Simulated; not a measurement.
**Molecular dynamics of Cs$_{11}$Br$_{8}$O$_{2}$**

input.yaml

```yaml
crystal:
  lattice:
    - [6.883498, 3.974189, 5.831196]
    - [-6.883498, 3.974189, 5.831196]
    - [0.0, -7.948379, 5.831196]
  atoms:
    - { symbol: Cs, position: [0.2797837, 0.0673936, 0.9414558] }
    - { symbol: Cs, position: [0.4414558, 0.5673936, 0.7797837] }
    - { symbol: Cs, position: [0.2202163, 0.5585442, 0.4326065] }
    - { symbol: Cs, position: [0.0673936, 0.9414558, 0.2797837] }
    - { symbol: Cs, position: [0.4326064, 0.2202163, 0.5585442] }
    - { symbol: Cs, position: [0.5673935, 0.7797837, 0.4414558] }
    - { symbol: Cs, position: [0.7797837, 0.4414558, 0.5673936] }
    - { symbol: Cs, position: [0.9326064, 0.0585442, 0.7202163] }
    - { symbol: Cs, position: [0.5585442, 0.4326064, 0.2202163] }
    - { symbol: Cs, position: [0.7202163, 0.9326064, 0.0585442] }
    - { symbol: Cs, position: [0.9414558, 0.2797837, 0.0673936] }
    - { symbol: Br, position: [0.127576, 0.372424, 0.75] }
    - { symbol: Br, position: [0.25, 0.872424, 0.627576] }
    - { symbol: Br, position: [0.627576, 0.25, 0.872424] }
    - { symbol: Br, position: [0.75, 0.75, 0.75] }
    - { symbol: Br, position: [0.25, 0.25, 0.25] }
    - { symbol: Br, position: [0.372424, 0.75, 0.127576] }
    - { symbol: Br, position: [0.75, 0.127576, 0.372424] }
    - { symbol: Br, position: [0.872424, 0.627576, 0.25] }
    - { symbol: O, position: [0.0, 0.0, 0.0] }
    - { symbol: O, position: [0.5, 0.5, 0.5] }
basis:
  ecutwfc: 420.0
kpoints:
  mp_grid: { grid: [1, 1, 1] }
hamiltonian:
  xc: pbe
  dispersion: d3bj
scf:
  occupations: { method: fermi_dirac, width: 0.05 }
  lower_state_search: "off"
md:
  timestep: 1.5
  n_steps: 400
  ensemble: nvt_langevin
  temperature: 700.0
  initial_velocities: maxwell_boltzmann
  seed: 150035
  friction: 0.005
```

Launched with:

```bash
$ dft run input.yaml --threads 2 --pin off --max-ram 5120MiB --backend cpu --events-out ev --progress --plain --runs-dir out
```

It starts from an unrelaxed structure (largest force component 0.45 eV/Å).

Output, in part (step lines):

```
md step     0: t =     0.00 fs  T =   666.7 K  F+E_penalty+E_count = -85809.38821798 eV  E_kin = 1.809640 eV  (15 SCF iters)
md step     1: t =     1.50 fs  T =   641.2 K  F+E_penalty+E_count = -85809.39015619 eV  E_kin = 1.740615 eV  (12 SCF iters)
md step     2: t =     3.00 fs  T =   630.4 K  F+E_penalty+E_count = -85809.39054835 eV  E_kin = 1.711172 eV  (12 SCF iters)
md step     3: t =     4.50 fs  T =   622.8 K  F+E_penalty+E_count = -85809.38867353 eV  E_kin = 1.690470 eV  (12 SCF iters)
md step     4: t =     6.00 fs  T =   641.4 K  F+E_penalty+E_count = -85809.38554684 eV  E_kin = 1.741001 eV  (12 SCF iters)
md step     5: t =     7.50 fs  T =   642.3 K  F+E_penalty+E_count = -85809.38084519 eV  E_kin = 1.743472 eV  (9 SCF iters)
md step     6: t =     9.00 fs  T =   624.4 K  F+E_penalty+E_count = -85809.37415542 eV  E_kin = 1.695023 eV  (8 SCF iters)
md step     7: t =    10.50 fs  T =   633.4 K  F+E_penalty+E_count = -85809.36583730 eV  E_kin = 1.719324 eV  (6 SCF iters)
[... lines left out ...]
md step   400: t =   600.00 fs  T =   747.4 K  F+E_penalty+E_count = -85807.77342882 eV  E_kin = 2.028717 eV  (13 SCF iters)
```

The steps, from the saved trajectory:

| time (fs) | T (K) | potential energy less start (eV) |
| --- | --- | --- |
| 0 | 667 | 0.000 |
| 19.5 | 635 | 0.098 |
| 39 | 502 | 0.356 |
| 58.5 | 402 | 0.608 |
| 78 | 408 | 0.719 |
| 97.5 | 434 | 0.766 |
| 117 | 436 | 0.756 |
| 136.5 | 454 | 0.661 |
| 156 | 472 | 0.652 |
| 175.5 | 433 | 0.758 |
| 195 | 396 | 0.907 |
| 214.5 | 422 | 1.032 |
| 234 | 435 | 1.130 |
| 253.5 | 419 | 1.166 |
| 273 | 457 | 1.142 |
| 292.5 | 457 | 1.032 |
| 312 | 561 | 0.852 |
| 331.5 | 596 | 0.727 |
| 351 | 695 | 0.626 |
| 370.5 | 683 | 0.625 |
| 390 | 705 | 0.654 |
| 409.5 | 739 | 0.815 |
| 429 | 641 | 0.949 |
| 448.5 | 634 | 1.079 |
| 468 | 642 | 1.021 |
| 487.5 | 707 | 1.067 |
| 507 | 675 | 1.284 |
| 526.5 | 840 | 1.332 |
| 546 | 927 | 1.444 |
| 565.5 | 837 | 1.657 |
| 585 | 807 | 1.689 |

The run went to its last step. A run of 0.6 ps of so small a system gives no equilibrium averages. Limits of this set-up: coarse k mesh, odd electron count without spin, no spin, though dangling bonds at a vacancy may carry it, a small cell, in which the defect meets its images.

Mean squared displacements from the first frame to the last, about the centre of mass: Cs 0.17 Å², Br 0.48 Å², O 0.17 Å².

Last frame:

```xyz
21
Lattice="6.8835 3.9742 5.8312 -6.8835 3.9742 5.8312 0.0000 -7.9484 5.8312" Properties=species:S:1:pos:R:3
Cs 1.786 -6.175 7.252
Cs -1.040 -2.718 10.486
Cs -2.079 -0.377 7.025
Cs -5.552 1.294 7.390
Cs 2.082 -1.910 6.861
Cs -1.406 1.620 10.479
Cs 2.421 -0.318 10.356
Cs 6.537 -2.189 9.481
Cs 1.305 2.248 6.774
Cs -0.718 5.493 9.736
Cs 4.658 4.081 7.492
Br -2.540 -3.806 7.421
Br -4.477 -0.436 9.935
Br 2.758 -4.040 9.701
Br -0.636 -0.685 12.792
Br 0.291 -0.473 3.827
Br -2.293 3.003 7.597
Br 4.654 0.770 7.293
Br 1.665 3.203 9.928
O 0.330 0.002 0.160
O 0.287 0.021 8.776
```

Time of the run: 14 min on 2 threads of Intel(R) Xeon(R) 6975P-C (Granite Rapids), with other jobs on the host, peak memory 0.86 GiB.
